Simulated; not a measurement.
**Sr3Zn: single points about a listed cell**

How do energy, forces, pressure and gap of Sr3Zn change under further strains and shifts, distortions that keep the symmetry, other functionals? Each case is one self-consistent run.

Program: an electronic-structure code. Level of theory: DFT PBEsol, scalar-relativistic, plane waves, PAW. These are calculated values, not measurements.

**1. The starting structure**

It takes space group Pm-3m (No. 221, cubic). Conventional cell: a = 5.480 Å, b = 5.480 Å, c = 5.480 Å, α = 90.00°, β = 90.00°, γ = 90.00°. Sr (site symmetry 4/mmm) is surrounded by 8 Sr at 3.87 Å and 4 Zn at 3.87 Å. Zn (site symmetry m-3m) has 12 Sr at 3.87 Å as nearest neighbours.

As a file:

```xyz
4
Lattice="5.4799 0.0000 0.0000 0.0000 5.4799 0.0000 0.0000 0.0000 5.4799" Properties=species:S:1:pos:R:3 pbc="T T T"
Sr    2.7400    0.0000    2.7400
Sr    2.7400    2.7400    0.0000
Sr    0.0000    2.7400    2.7400
Zn    5.4799    0.0000    0.0000
```

The structure comes from the Materials Project (structure only).

**2. A distortion of lower symmetry**

The change: strain xx, yy, zz, yz, xz, xy = +4.5, -6.4, -2.7, +3.5, +0.0, +0.0 %; atoms moved by 0.03 Å root mean square, at most 0.04 Å.

The input, input.yaml:

```yaml
crystal:
  lattice:
    - [5.7256077999, 0.0, 0.0]
    - [0.0, 5.1315820871, 0.192455563]
    - [0.0, 0.192455563, 5.3331891532]
  atoms:
    - { symbol: Sr, position: [0.5072662314, 0.0, 0.5] }
    - { symbol: Sr, position: [0.4991666514, 0.5, 0.0] }
    - { symbol: Sr, position: [-0.007996477, 0.5, 0.5] }
    - { symbol: Zn, position: [0.0015635942, 0.0, 0.0] }
basis:
  ecutwfc: 420
kpoints:
  mp_grid: { grid: [6, 8, 8] }
hamiltonian:
  xc: pbesol
scf:
  occupations: { method: gaussian, width: 0.1 }
output:
  forces: true
  stress: true
  eigenvalues: true
  populations: true
```

The run is started by

```bash
$ dft run input.yaml --threads 1 --pin off --max-ram 1331MiB --backend cpu --events-out ev --progress --plain --runs-dir out
```

Output (excerpt; [...] marks lines left out):

```text
Warning: RAYON_NUM_THREADS=1 ignored (pool sized by the plan → 1); use --threads N
[...]
Pseudopotentials: kind: paw
Pseudopotential: Sr, paw, valence charge 10, recommended cutoff 420 eV (normal), Sr.paw
Pseudopotential: Zn, paw, valence charge 12, recommended cutoff 420 eV (normal), Zn.paw
Functional definition: PBEsol
[...]
Crystal: 4 atoms, lattice volume = 156.485 Å³
Basis set: ecut = 420 eV, 3045 PW (Γ), exchange–correlation on 80×72×72 points (8 copies of the dense FFT grid, shifted against one another)
Bands: 26, of which v1, the nominal top of the filled ones, is band 21 counted from 1 (20 counted from 0)
Symmetry: 2 space group operations
Space group: P2 (ITA 3), of the structure as read, at distance tolerance 5.4e-5 Å
k-points: 136 of 384 (time reversal used)
[...]
SCF iter   1: F=—  HF=-13757.021417 eV  |F-HF|=—  |Δ(HF+E_count)|=         —  Δρ=2.29e-3  dr2=1.12e-2  ethr=1.77e-3  ⟨swp⟩=9.6  Hψ=19510  notcnv=0
[...]
SCF iter   8: F=-13757.020962 eV  HF=-13757.020962 eV  |F-HF|=2.90e-9  |Δ(HF+E_count)|=   3.46e-8  Δρ=1.44e-6  dr2=4.16e-9  ethr=2.38e-10  ⟨swp⟩=7.4  Hψ=17025  notcnv=0
[...]
SCF converged after 8 iterations
Free energy (F): -13757.020962 eV
[...]
E sigma→0 (E₀):  -13757.006279 eV
Entropy (-TS):   -0.029367 eV (-7.342 meV/atom)
Fermi energy:    6.342692 eV
[...]
--- Forces (eV/Å), atoms counted from 1 ---
  atom   1  Sr    -0.14767072     0.00000000     0.00000000
  atom   2  Sr    -0.08881787     0.00000000     0.00000000
  atom   3  Sr     0.26165720    -0.00000000     0.00000000
  atom   4  Zn    -0.02516271     0.00000000     0.00000000
[...]
--- Stress (GPa, compression-positive) ---
       -0.502904       0.000000       0.000000
        0.000000      -0.133764      -1.195145
        0.000000      -1.195145      -0.062166
  P = ⅓ Tr σ = -0.2329 GPa (-2.329 kbar)
--- Band table (eV; the first three rows and the last of 136) ---
  k-point 0: bands = ["-29.8020", "-29.7471", "-29.7208", "-12.1320", "-12.0112", "-11.9399", "-11.7827", "-11.7376", "-11.7340", "-11.6292", "-11.6212", "-11.5661", "-0.4582", "-0.4445", "-0.4249", "-0.3929", "-0.3920", "1.4771", "4.5832", "6.2535", "6.6407", "6.9388", "7.0207", [...]
--- Löwdin populations: 4 sites ---
  site symbol       q [e]
     0     Sr      9.3398
     1     Sr      9.3436
     2     Sr      9.3682
     3     Zn     11.6964
  spilling = 0.053617 (of n_electrons = 42.000000)
```

Run time: 1.8 min. Hardware: 1 thread of an x86-64 CPU, shared host; peak memory 0.67 GiB.

By site:

```csv
atom,Löwdin electrons
Sr1,9.34
Sr2,9.34
Sr3,9.37
Zn4,11.70
```

The Löwdin counts miss 2.25 of the 42 electrons, which the atomic orbitals do not span, so they are no charges.

**3. Functional and cell changed: r2SCAN**

What differs from the listed cell: strain xx, yy, zz, yz, xz, xy = -4.0, -4.0, -4.0, +0.0, +0.0, +0.0 %.

The input, input.yaml:

```yaml
crystal:
  lattice:
    - [5.2610183171, 0.0, 0.0]
    - [0.0, 5.2610183171, 0.0]
    - [0.0, 0.0, 5.2610183171]
  atoms:
    - { symbol: Sr, position: [0.5, 0.0, 0.5] }
    - { symbol: Sr, position: [0.5, 0.5, 0.0] }
    - { symbol: Sr, position: [0.0, 0.5, 0.5] }
    - { symbol: Zn, position: [0.0, 0.0, 0.0] }
basis:
  ecutwfc: 500
kpoints:
  mp_grid: { grid: [8, 8, 8] }
hamiltonian:
  xc: r2scan
scf:
  occupations: { method: gaussian, width: 0.1 }
output:
  forces: true
  stress: true
  eigenvalues: true
```

The run is started by

```bash
$ dft run input.yaml --threads 1 --pin off --max-ram 1331MiB --backend cpu --events-out ev --progress --plain --runs-dir out
```

Output (excerpt; [...] marks lines left out):

```text
Warning: RAYON_NUM_THREADS=1 ignored (pool sized by the plan → 1); use --threads N
[...]
Pseudopotentials: kind: paw
Pseudopotential: Sr, paw, valence charge 10, recommended cutoff 500 eV (meta_gga), Sr.paw
Pseudopotential: Zn, paw, valence charge 12, recommended cutoff 500 eV (meta_gga), Zn.paw
Functional definition: r2SCAN
[...]
Crystal: 4 atoms, lattice volume = 145.616 Å³
Basis set: ecut = 500 eV, 3743 PW (Γ), exchange–correlation on 160×160×160 points (64 copies of the dense FFT grid, shifted against one another)
Bands: 26, of which v1, the nominal top of the filled ones, is band 21 counted from 1 (20 counted from 0)
Symmetry: 48 space group operations
Space group: Pm-3m (ITA 221), of the structure as read, at distance tolerance 5.3e-5 Å
k-points: 35 of 512
[...]
SCF iter   1: F=—  HF=-13990.286567 eV  |F-HF|=—  |Δ(HF+E_count)|=         —  Δρ=7.49e-3  dr2=6.67e-2  dr2_τ=1.14e-2  ethr=1.77e-3  ⟨swp⟩=9.4  Hψ=5089  notcnv=0
[...]
SCF iter   8: F=-13990.428607 eV  HF=-13990.428607 eV  |F-HF|=1.18e-9  |Δ(HF+E_count)|=   2.20e-7  Δρ=4.97e-6  dr2=7.03e-8  dr2_τ=1.38e-9  ethr=2.38e-10  ⟨swp⟩=9.1  Hψ=4878  notcnv=0
[...]
SCF converged after 8 iterations
Free energy (F): -13990.428607 eV
[...]
E sigma→0 (E₀):  -13990.410630 eV
Entropy (-TS):   -0.035954 eV (-8.988 meV/atom)
Fermi energy:    7.090466 eV
[...]
--- Forces (eV/Å), atoms counted from 1 ---
  atom   1  Sr    -0.00000000     0.00000000     0.00000000
  atom   2  Sr    -0.00000000    -0.00000000    -0.00000000
  atom   3  Sr     0.00000000     0.00000000    -0.00000000
  atom   4  Zn    -0.00000000     0.00000000     0.00000000
[...]
--- Stress (GPa, compression-positive) ---
        2.049979       0.000000       0.000000
       -0.000000       2.049979       0.000000
        0.000000       0.000000       2.049979
  P = ⅓ Tr σ = 2.0500 GPa (20.500 kbar)
--- Band table (eV; the first three rows and the last of 35) ---
[... band rows left out ...]
[...]
```

Wall time 34 s (1 thread of an x86-64 CPU, shared host); peak memory 0.74 GiB.

**4. A change within a subgroup**

Against the listed cell: strain xx, yy, zz, yz, xz, xy = +5.3, -3.7, +5.3, +4.9, -3.4, -4.9 %; atoms moved by 0.10 Å root mean square, at most 0.12 Å.

The input, input.yaml:

```yaml
crystal:
  lattice:
    - [5.7724065045, -0.2706543354, -0.1870304205]
    - [-0.2706543354, 5.2792117245, 0.2706543354]
    - [-0.1870304205, 0.2706543354, 5.7724065045]
  atoms:
    - { symbol: Sr, position: [0.5020252252, 0.0, 0.5020252252] }
    - { symbol: Sr, position: [0.4824156105, 0.5139880059, 0.0035377962] }
    - { symbol: Sr, position: [0.0035377962, 0.4860119941, 0.4824156105] }
    - { symbol: Zn, position: [0.0120213681, 0.0, 0.0120213681] }
basis:
  ecutwfc: 420
kpoints:
  mp_grid: { grid: [6, 8, 6] }
hamiltonian:
  xc: pbesol
scf:
  occupations: { method: gaussian, width: 0.1 }
output:
  forces: true
  stress: true
  eigenvalues: true
```

The run is started by

```bash
$ dft run input.yaml --threads 1 --pin off --max-ram 1331MiB --backend cpu --events-out ev --progress --plain --runs-dir out
```

Output (excerpt; [...] marks lines left out):

```text
Warning: RAYON_NUM_THREADS=1 ignored (pool sized by the plan → 1); use --threads N
[...]
Pseudopotentials: kind: paw
Pseudopotential: Sr, paw, valence charge 10, recommended cutoff 420 eV (normal), Sr.paw
Pseudopotential: Zn, paw, valence charge 12, recommended cutoff 420 eV (normal), Zn.paw
Functional definition: PBEsol
[...]
Crystal: 4 atoms, lattice volume = 174.904 Å³
Basis set: ecut = 420 eV, 3417 PW (Γ), exchange–correlation on 80×72×80 points (8 copies of the dense FFT grid, shifted against one another)
Bands: 26, of which v1, the nominal top of the filled ones, is band 21 counted from 1 (20 counted from 0)
Symmetry: 2 space group operations
Space group: C2 (ITA 5), of the structure as read, at distance tolerance 5.6e-5 Å
k-points: 89 of 288 (time reversal used)
[...]
SCF iter   1: F=—  HF=-13756.825129 eV  |F-HF|=—  |Δ(HF+E_count)|=         —  Δρ=2.07e-3  dr2=1.10e-2  ethr=1.77e-3  ⟨swp⟩=9.6  Hψ=12771  notcnv=0
[...]
SCF iter   8: F=-13756.824209 eV  HF=-13756.824209 eV  |F-HF|=1.70e-9  |Δ(HF+E_count)|=   1.35e-8  Δρ=1.34e-6  dr2=4.47e-9  ethr=2.38e-10  ⟨swp⟩=7.3  Hψ=10891  notcnv=0
[...]
SCF converged after 8 iterations
Free energy (F): -13756.824209 eV
[...]
E sigma→0 (E₀):  -13756.811427 eV
Entropy (-TS):   -0.025563 eV (-6.391 meV/atom)
Fermi energy:    5.491924 eV
[...]
--- Forces (eV/Å), atoms counted from 1 ---
  atom   1  Sr    -0.02423026    -0.00000000    -0.02423026
  atom   2  Sr     0.05496711    -0.07249055    -0.07123670
  atom   3  Sr    -0.07123670     0.07249055     0.05496711
  atom   4  Zn     0.04049062     0.00000000     0.04049062
[...]
--- Stress (GPa, compression-positive) ---
       -1.346597       1.204186       0.534515
        1.204186      -1.275031      -1.204186
        0.534515      -1.204186      -1.346597
  P = ⅓ Tr σ = -1.3227 GPa (-13.227 kbar)
--- Band table (eV; the first three rows and the last of 89) ---
[... band rows left out ...]
[...]
```

Run time: 65 s. Hardware: 1 thread of an x86-64 CPU, shared host; peak memory 0.59 GiB.

Sizes of the forces (eV/Å): Sr1 0.03, Sr2 0.12, Sr3 0.12, Zn4 0.06.

**5. A distortion that keeps the symmetry**

The change: strain xx, yy, zz, yz, xz, xy = +2.3, +2.3, +2.3, +0.0, +0.0, +0.0 %.

The input, input.yaml:

```yaml
crystal:
  lattice:
    - [5.6060902648, 0.0, 0.0]
    - [0.0, 5.6060902648, 0.0]
    - [0.0, 0.0, 5.6060902648]
  atoms:
    - { symbol: Sr, position: [0.5, 0.0, 0.5] }
    - { symbol: Sr, position: [0.5, 0.5, 0.0] }
    - { symbol: Sr, position: [0.0, 0.5, 0.5] }
    - { symbol: Zn, position: [0.0, 0.0, 0.0] }
basis:
  ecutwfc: 420
kpoints:
  mp_grid: { grid: [8, 8, 8] }
hamiltonian:
  xc: pbesol
scf:
  occupations: { method: gaussian, width: 0.1 }
output:
  forces: true
  stress: true
  eigenvalues: true
  write_density: true
  write_potential: true
  elf: true
  volumetric_format: npy
```

The run is started by

```bash
$ dft run input.yaml --threads 1 --pin off --max-ram 1331MiB --backend cpu --events-out ev --progress --plain --runs-dir out
```

Output (excerpt; [...] marks lines left out):

```text
Warning: RAYON_NUM_THREADS=1 ignored (pool sized by the plan → 1); use --threads N
[...]
Pseudopotentials: kind: paw
Pseudopotential: Sr, paw, valence charge 10, recommended cutoff 420 eV (normal), Sr.paw
Pseudopotential: Zn, paw, valence charge 12, recommended cutoff 420 eV (normal), Zn.paw
Functional definition: PBEsol
[...]
Crystal: 4 atoms, lattice volume = 176.190 Å³
Basis set: ecut = 420 eV, 3407 PW (Γ), exchange–correlation on 80×80×80 points (8 copies of the dense FFT grid, shifted against one another)
Bands: 26, of which v1, the nominal top of the filled ones, is band 21 counted from 1 (20 counted from 0)
Symmetry: 48 space group operations
Space group: Pm-3m (ITA 221), of the structure as read, at distance tolerance 5.6e-5 Å
k-points: 35 of 512
[...]
SCF iter   1: F=—  HF=-13756.952912 eV  |F-HF|=—  |Δ(HF+E_count)|=         —  Δρ=2.00e-3  dr2=8.85e-3  ethr=1.77e-3  ⟨swp⟩=9.5  Hψ=5029  notcnv=0
[...]
SCF iter   8: F=-13756.952494 eV  HF=-13756.952494 eV  |F-HF|=5.75e-9  |Δ(HF+E_count)|=   2.97e-8  Δρ=2.18e-6  dr2=8.79e-9  ethr=2.38e-10  ⟨swp⟩=11.6  Hψ=7167  notcnv=0
[...]
SCF converged after 8 iterations
Free energy (F): -13756.952494 eV
[...]
E sigma→0 (E₀):  -13756.933725 eV
Entropy (-TS):   -0.037539 eV (-9.385 meV/atom)
Fermi energy:    5.453020 eV
[...]
--- Forces (eV/Å), atoms counted from 1 ---
  atom   1  Sr    -0.00000000    -0.00000000    -0.00000000
  atom   2  Sr     0.00000000    -0.00000000    -0.00000000
  atom   3  Sr     0.00000000     0.00000000     0.00000000
  atom   4  Zn    -0.00000000    -0.00000000     0.00000000
[...]
--- Stress (GPa, compression-positive) ---
       -1.566168      -0.000000       0.000000
        0.000000      -1.566168       0.000000
        0.000000       0.000000      -1.566168
  P = ⅓ Tr σ = -1.5662 GPa (-15.662 kbar)
--- Band table (eV; the first three rows and the last of 35) ---
[... band rows left out ...]
[...]
```

Run time: 24 s. Hardware: 1 thread of an x86-64 CPU, shared host; peak memory 0.46 GiB.

Density in a lattice plane of the grid's cell (edges 5.61 and 5.61 Å, at 0.000 of the third edge), which holds Sr and Zn.

Ten even steps from ' ' (0.04 e/Å³) to '@' (45.84 e/Å³):
```
==::                                          ::
                                                
                                                
                                                
                                                
                                                
                                                
                                                
                                                
                                                
                                                
                                                
                                                
                                                
                                                
                                                
                                                
                                                
==::                                          ::
@@++..                                      ..++
```
Columns run along the first of these edges and rows up along the second, over one cell in 24 and 20 even steps from the bottom left corner. Atoms in the plane (fractional): Sr at (0.50, 0.50), Zn at (0.00, 0.00).

ELF in the same plane.

Ten even steps from '0' (0.00) to '9' (0.86):
```
000122444444444444422100
011223444444444444432211
222234444322222344443222
223344432111111123444332
344444311001110011344444
444443100135553100134444
444431012689998621013444
444321026999999962012344
444320148995359984102344
444310149982028994101344
444320148995359984102344
444321026999999962012344
444431012689998621013444
444443100135553100134444
344444311001110011344444
223344432111111123444332
222234444322222344443222
011223444444444444432211
000122444444444444422100
000122344444444444322100
```
Columns run along the first of these edges and rows up along the second, over one cell in 24 and 20 even steps from the bottom left corner. Atoms in the plane (fractional): Sr at (0.50, 0.50), Zn at (0.00, 0.00).

Both are smooth fields of the valence electrons: close to the nuclei they are not physical.

The highest ELF values outside the cores: 0.83 between the atoms, 2.7 Å from Sr.

(Continued in part 2 of 2.)
